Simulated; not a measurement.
# CH4F2OZr: a spread of methods and bases

Aim: run CH4F2OZr under a spread of inputs, and see what each costs and gives.

Computed with an electronic-structure code, Gaussian basis. Level: the settings change from run to run.

## 1. The molecule

An earlier PBE0-D4 in a triple-zeta def2 set relaxation fixed the geometry. Zr takes a core potential in def2 sets; no spin-orbit term is included.

9 atoms, charge 0, spin multiplicity 1.

Atoms are counted from 1 here; the program's logs count them from 0.

Bond lengths: C1–Zr2 2.214 Å, C1–H6 1.096 Å, C1–H7 1.096 Å, C1–H8 1.096 Å, Zr2–O3 1.905 Å, Zr2–F4 1.908 Å, Zr2–F5 1.908 Å, O3–H9 0.953 Å. Angles: Zr2–C1–H6 111.3°, Zr2–C1–H7 111.3°, Zr2–C1–H8 110.7°, H6–C1–H7 107.7°, H6–C1–H8 107.8°, H7–C1–H8 107.8°, C1–Zr2–O3 105.7°, C1–Zr2–F4 106.6°, C1–Zr2–F5 106.6°, O3–Zr2–F4 112.7°, O3–Zr2–F5 112.7°, F4–Zr2–F5 111.9°, Zr2–O3–H9 169.8°.

As a file:

```
C    -1.3976   -0.0414   -0.1989
Zr    0.7947    0.2517   -0.2968
O     1.4945   -0.5514    1.2831
F     1.3893   -0.6145   -1.8898
F     1.0899    2.1360   -0.3594
H    -1.8238    0.4327    0.6922
H    -1.6561   -1.1056   -0.1659
H    -1.8866    0.3955   -1.0776
H     1.9957   -0.9029    2.0132
```

## 2. r2SCAN50/def2-TZVP

Options: multiplicity 3, the search for lower states set to off.

The input, in.yaml:

```yaml
crystal:
  periodic: [false, false, false]
  atoms:
    - {symbol: C, position_ang: [-1.397567, -0.041404, -0.198907]}
    - {symbol: Zr, position_ang: [0.794684, 0.251669, -0.296786]}
    - {symbol: O, position_ang: [1.494526, -0.551354, 1.283108]}
    - {symbol: F, position_ang: [1.389290, -0.614532, -1.889788]}
    - {symbol: F, position_ang: [1.089864, 2.135965, -0.359377]}
    - {symbol: H, position_ang: [-1.823809, 0.432692, 0.692159]}
    - {symbol: H, position_ang: [-1.656082, -1.105639, -0.165946]}
    - {symbol: H, position_ang: [-1.886609, 0.395463, -1.077634]}
    - {symbol: H, position_ang: [1.995702, -0.902859, 2.013161]}
basis:
  gaussian: {orbitals: def2-TZVP}
magnetization: {spin_polarized: true, initial_magnetization: 2}
hamiltonian: {xc: {name: r2SCAN50}}
scf: {lower_state_search: off}
output: {forces: true}
```

Started as:

```console
$ dft run in.yaml --threads 2 --pin off --events-out ev --progress --plain --max-ram 22528MiB --backend cpu
```

What it wrote:

```text
Functional definition: r2SCAN50
  name "r2SCAN50"
  cite "Bursch, Neugebauer, Ehlert & Grimme, J. Chem. Phys. 156, 134105 (2022) doi:10.1063/5.0086040"
  cite "Furness, Kaplan, Ning, Perdew & Sun, J. Phys. Chem. Lett. 11, 8208 (2020) doi:10.1021/acs.jpclett.0c02405"
  cite "Furness, Kaplan, Ning, Perdew & Sun, J. Phys. Chem. Lett. 11, 9248 (2020) doi:10.1021/acs.jpclett.0c03077"
  parent r2scan
  parameter a = 0.5
  parameter k0 = 0.174
  parameter k1 = 0.065
  parameter a1 = 4.9479
  exchange = (1 - a)*r2scan_x(k0 = k0, k1 = k1, a1 = a1) + a*exact_x
  correlation = r2scan_c
these checks for a lower state are left out or cut short: stability, starts, cluster_reference, orbital_swaps, neighbouring_geometries, increment
1358 factors; their error is unknown
mean field evaluation 1: about -9853.0089 eV, gradient 5.1e1 eV
mean field evaluation 2: about -9847.7063 eV, gradient 6.7e1 eV
mean field evaluation 4: about -9861.3086 eV, gradient 1.6e0 eV
mean field evaluation 8: about -9861.3332 eV, gradient 1.4e-1 eV
mean field evaluation 16: about -9861.4425 eV, gradient 5.4e-3 eV
mean field evaluation 32: about -9861.4425 eV, gradient 9.2e-5 eV
mean field -9861.44250250 eV, -362.4013276410 hartree, gradient 9.2e-6 eV, S^2 2.006137; 0 other end points of the search recorded, 0 dependent functions left out
the calculation of the forces begins
reference -9861.44252339 eV, -362.4013284087 hartree; 25, 23 occupied and 163, 165 virtual orbitals, 1358 factors
Total energy: -9861.44252339 eV, -362.4013284087 hartree
Atom 0 at    -1.397567    -0.041404    -0.198907 Å, force    -5.572036    -0.827245     0.392801 eV/Å
Atom 1 at     0.794684     0.251669    -0.296786 Å, force     2.445406    -0.249215     0.932257 eV/Å
Atom 2 at     1.494526    -0.551354     1.283108 Å, force     0.279339    -0.652989     1.227253 eV/Å
Atom 3 at     1.389290    -0.614532    -1.889788 Å, force     0.250869    -0.304718    -1.430276 eV/Å
Atom 4 at     1.089864     2.135965    -0.359377 Å, force     0.064581     1.400424    -0.480920 eV/Å
Atom 5 at    -1.823809     0.432692     0.692159 Å, force     0.856010     0.210082     0.026957 eV/Å
Atom 6 at    -1.656082    -1.105639    -0.165946 Å, force     0.877406     0.011723    -0.084009 eV/Å
Atom 7 at    -1.886609     0.395463    -1.077634 Å, force     1.168907     0.162714    -0.063335 eV/Å
Atom 8 at     1.995702    -0.902859     2.013161 Å, force    -0.370483     0.249224    -0.520728 eV/Å
Dipole moment:    -0.925422    -0.370648     0.485242 e Å
Checks for a lower state left out: stability, starts, cluster_reference, orbital_swaps, neighbouring_geometries, increment
```

Run time: 14 s. Hardware: 2 threads of AMD EPYC 7R13, shared host; peak memory 0.55 GiB.

Largest force 5.647 eV/Å, dipole 5.33 D, ⟨S²⟩ 2.006.

## 3. r2SCAN50/def2-TZVP

Options: charge +1, multiplicity 2, D4 dispersion.

in.yaml: that of step 2 with these lines changed.

```diff
@@ -14,5 +14,4 @@
   gaussian: {orbitals: def2-TZVP}
-magnetization: {spin_polarized: true, initial_magnetization: 2}
-hamiltonian: {xc: {name: r2SCAN50}}
-scf: {lower_state_search: off}
-output: {forces: true}
+total_charge: 1
+magnetization: {spin_polarized: true, initial_magnetization: 1}
+hamiltonian: {xc: {name: r2SCAN50}, dispersion: d4}
```

The command is unchanged.

What it wrote:

```text
Functional definition: r2SCAN50
  name "r2SCAN50"
  cite "Bursch, Neugebauer, Ehlert & Grimme, J. Chem. Phys. 156, 134105 (2022) doi:10.1063/5.0086040"
  cite "Furness, Kaplan, Ning, Perdew & Sun, J. Phys. Chem. Lett. 11, 8208 (2020) doi:10.1021/acs.jpclett.0c02405"
  cite "Furness, Kaplan, Ning, Perdew & Sun, J. Phys. Chem. Lett. 11, 9248 (2020) doi:10.1021/acs.jpclett.0c03077"
  parent r2scan
  parameter a = 0.5
  parameter k0 = 0.174
  parameter k1 = 0.065
  parameter a1 = 4.9479
  exchange = (1 - a)*r2scan_x(k0 = k0, k1 = k1, a1 = a1) + a*exact_x
  correlation = r2scan_c
1358 factors; their error is unknown
mean field evaluation 1: about -9839.1271 eV, gradient 7.3e1 eV
mean field evaluation 2: about -9777.9226 eV, gradient 1.5e2 eV
mean field evaluation 4: about -9855.8367 eV, gradient 5.8e0 eV
mean field evaluation 8: about -9855.9473 eV, gradient 2.0e-1 eV
mean field evaluation 16: about -9856.0558 eV, gradient 1.0e-3 eV
mean field -9856.05576359 eV, -362.2033686375 hartree, gradient 5.0e-5 eV, S^2 0.754391; 0 other end points of the search recorded, 0 dependent functions left out
reference -9856.05577853 eV, -362.2033691863 hartree; 24, 23 occupied and 164, 165 virtual orbitals, 1358 factors
Total energy: -9856.10096607 eV, -362.2050297978 hartree
```

It took 12 s on 2 threads of AMD EPYC 7R13, shared host; peak memory 0.69 GiB.

⟨S²⟩ 0.754.

## 4. PBE-QIDH/def2-TZVP

in.yaml: that of step 3 with these lines changed.

```diff
@@ -14,4 +14,2 @@
   gaussian: {orbitals: def2-TZVP}
-total_charge: 1
-magnetization: {spin_polarized: true, initial_magnetization: 1}
-hamiltonian: {xc: {name: r2SCAN50}, dispersion: d4}
+hamiltonian: {xc: {name: PBE-QIDH}}
```

The command is unchanged.

What it wrote:

```text
Functional definition: PBE-QIDH
  name "PBE-QIDH"
  cite "Brémond, Sancho-García, Pérez-Jiménez & Adamo, J. Chem. Phys. 141, 031101 (2014) doi:10.1063/1.4890314"
  cite "Perdew, Burke & Ernzerhof, Phys. Rev. Lett. 77, 3865 (1996) doi:10.1103/PhysRevLett.77.3865"
  parameter a = 3^(-1/3)
  parameter c = 1/3
  exchange = (1 - a)*pbe_x + a*exact_x
  correlation = (1 - c)*pbe_c + c*(mp2_os + mp2_ss)
1377 factors; integrals over basis functions are off by at most 1.3e-3 eV
mean field evaluation 1: about -9839.7099 eV, gradient 7.4e1 eV
mean field evaluation 2: about -9839.7935 eV, gradient 7.4e1 eV
mean field evaluation 4: about -9849.0719 eV, gradient 6.8e0 eV
mean field evaluation 8: about -9849.2044 eV, gradient 7.6e-1 eV
mean field evaluation 16: about -9849.2059 eV, gradient 2.6e-4 eV
mean field -9849.20586176 eV, -361.9516393882 hartree, gradient 7.1e-6 eV, S^2 0.000000; 0 other end points of the search recorded, 0 dependent functions left out
4 core orbitals not correlated: weight in the atoms' cores, before any rotation towards them, 1.000 or more for the frozen orbitals, at most 0.000 for the correlated occupied ones
reference -9849.20588415 eV, -361.9516402109 hartree; 20, 20 occupied and 164, 164 virtual orbitals, 1377 factors
second order -37.51740728 eV of doubles, -0.00000000 eV of singles
Total energy: -9861.71168657 eV, -362.4112199733 hartree
```

It took 7 s on 2 threads of AMD EPYC 7R13, shared host.

## 5. revPBE/ANO-RCC-VTZP

Options: charge -1, multiplicity 2, D4 dispersion.

in.yaml: that of step 4 with these lines changed.

```diff
@@ -13,3 +13,6 @@
 basis:
-  gaussian: {orbitals: def2-TZVP}
-hamiltonian: {xc: {name: PBE-QIDH}}
+  gaussian: {orbitals: ANO-RCC-VTZP}
+total_charge: -1
+magnetization: {spin_polarized: true, initial_magnetization: 1}
+hamiltonian: {xc: {name: revPBE}, dispersion: d4}
+output: {forces: true}
```

Launched as before.

What it wrote:

```text
Functional definition: revPBE
  name "revPBE"
  cite "Zhang & Yang, Phys. Rev. Lett. 80, 890 (1998) doi:10.1103/PhysRevLett.80.890"
  cite "Perdew, Burke & Ernzerhof, Phys. Rev. Lett. 77, 3865 (1996) doi:10.1103/PhysRevLett.77.3865"
  parameter kappa = 1.245
  parameter beta = 0.06672455060314922
  exchange = pbe_x(kappa = kappa, mu = beta*pi^2/3)
  correlation = pbe_c(beta = beta)
1662 factors; their error is unknown
mean field evaluation 1: about -106496.2662 eV, gradient 5.3e1 eV
mean field evaluation 2: about -106350.3739 eV, gradient 1.9e2 eV
mean field evaluation 4: about -106501.9079 eV, gradient 3.6e1 eV
mean field evaluation 8: about -106508.8097 eV, gradient 5.2e-1 eV
mean field evaluation 16: about -106508.7880 eV, gradient 2.9e-3 eV
mean field evaluation 32: about -106508.0974 eV, gradient 3.8e0 eV
mean field evaluation 64: about -106508.1674 eV, gradient 2.3e0 eV
mean field -106508.78804522 eV, -3914.1257664124 hartree, gradient 7.1e-6 eV, S^2 0.750112; 10 other end points of the search recorded, 0 dependent functions left out
the calculation of the forces begins
reference -106508.78811407 eV, -3914.1257689426 hartree; 39, 38 occupied and 205, 206 virtual orbitals, 1662 factors
Total energy: -106509.26744819 eV, -3914.1433841465 hartree
Relativity: scalar
Atom 0 at    -1.397567    -0.041404    -0.198907 Å, force    -0.097633     0.004804    -0.028856 eV/Å
Atom 1 at     0.794684     0.251669    -0.296786 Å, force     0.013407    -0.444077     0.801957 eV/Å
Atom 2 at     1.494526    -0.551354     1.283108 Å, force    -0.742889     0.502775    -1.049286 eV/Å
Atom 3 at     1.389290    -0.614532    -1.889788 Å, force     0.268981    -0.356025    -0.709845 eV/Å
Atom 4 at     1.089864     2.135965    -0.359377 Å, force     0.140212     0.824287    -0.052722 eV/Å
Atom 5 at    -1.823809     0.432692     0.692159 Å, force    -0.100839     0.119012     0.270599 eV/Å
Atom 6 at    -1.656082    -1.105639    -0.165946 Å, force    -0.054768    -0.304743     0.033540 eV/Å
Atom 7 at    -1.886609     0.395463    -1.077634 Å, force    -0.142723     0.135892    -0.271937 eV/Å
Atom 8 at     1.995702    -0.902859     2.013161 Å, force     0.716253    -0.481925     1.006551 eV/Å
Dipole moment:    -0.447826     0.671727    -1.294938 e Å
```

Run time: 53 s. Hardware: 2 threads of AMD EPYC 7R13, shared host; peak memory 1.4 GiB.

Largest force 1.380 eV/Å, ⟨S²⟩ 0.750.

## 6. PBE/def2-TZVPP

Set apart from the defaults: finite nuclei, D3(BJ) dispersion, the search for lower states set to full.

in.yaml: that of step 5 with these lines changed.

```diff
@@ -13,6 +13,5 @@
 basis:
-  gaussian: {orbitals: ANO-RCC-VTZP}
-total_charge: -1
-magnetization: {spin_polarized: true, initial_magnetization: 1}
-hamiltonian: {xc: {name: revPBE}, dispersion: d4}
+  gaussian: {orbitals: def2-TZVPP, nuclear_model: gaussian}
+hamiltonian: {xc: {name: PBE}, dispersion: d3bj}
+scf: {lower_state_search: full}
 output: {forces: true}
```

Launched as before.

What it wrote:

```text
Functional definition: PBE
  name "PBE"
  cite "Perdew, Burke & Ernzerhof, Phys. Rev. Lett. 77, 3865 (1996) doi:10.1103/PhysRevLett.77.3865"
  parent pbe
  parameter kappa = 0.804
  parameter beta = 0.06672455060314922
  exchange = pbe_x(kappa = kappa, mu = beta*pi^2/3)
  correlation = pbe_c(beta = beta)
1191 factors; their error is unknown
mean field evaluation 1: about -9844.9637 eV, gradient 1.1e2 eV
mean field evaluation 2: about -9693.5908 eV, gradient 2.8e2 eV
mean field evaluation 4: about -9864.0421 eV, gradient 3.0e1 eV
mean field evaluation 8: about -9865.7649 eV, gradient 4.4e-1 eV
mean field evaluation 16: about -9865.7566 eV, gradient 4.3e-4 eV
mean field evaluation 32: about -9837.5852 eV, gradient 8.7e1 eV
mean field evaluation 64: about -9865.7566 eV, gradient 2.4e-3 eV
mean field evaluation 96: about -9865.6988 eV, gradient 6.0e0 eV
mean field -9865.75661921 eV, -362.5598685058 hartree, gradient 3.7e-5 eV, S^2 0.000000; 3 other end points of the search recorded, 0 dependent functions left out
the calculation of the forces begins
reference -9865.75669806 eV, -362.5598714037 hartree; 24, 24 occupied and 212, 212 virtual orbitals, 1191 factors
Total energy: -9865.90524105 eV, -362.5653302578 hartree
Atom 0 at    -1.397567    -0.041404    -0.198907 Å, force     0.034835     0.000571     0.004487 eV/Å
Atom 1 at     0.794684     0.251669    -0.296786 Å, force    -0.074487     0.011144    -0.032999 eV/Å
Atom 2 at     1.494526    -0.551354     1.283108 Å, force    -0.150418     0.007056    -0.042170 eV/Å
Atom 3 at     1.389290    -0.614532    -1.889788 Å, force     0.097212    -0.158347    -0.284200 eV/Å
Atom 4 at     1.089864     2.135965    -0.359377 Å, force     0.043404     0.335965    -0.008654 eV/Å
Atom 5 at    -1.823809     0.432692     0.692159 Å, force    -0.079641     0.084648     0.161884 eV/Å
Atom 6 at    -1.656082    -1.105639    -0.165946 Å, force    -0.049621    -0.192265     0.006959 eV/Å
Atom 7 at    -1.886609     0.395463    -1.077634 Å, force    -0.086219     0.079543    -0.159765 eV/Å
Atom 8 at     1.995702    -0.902859     2.013161 Å, force     0.264936    -0.168315     0.354458 eV/Å
Dipole moment:     0.073329    -0.223753     0.416508 e Å
```

Wall time 9 s (2 threads of AMD EPYC 7R13, shared host); peak memory 0.63 GiB.

Largest force 0.473 eV/Å, dipole 2.30 D.

[end of part 1 of 2]
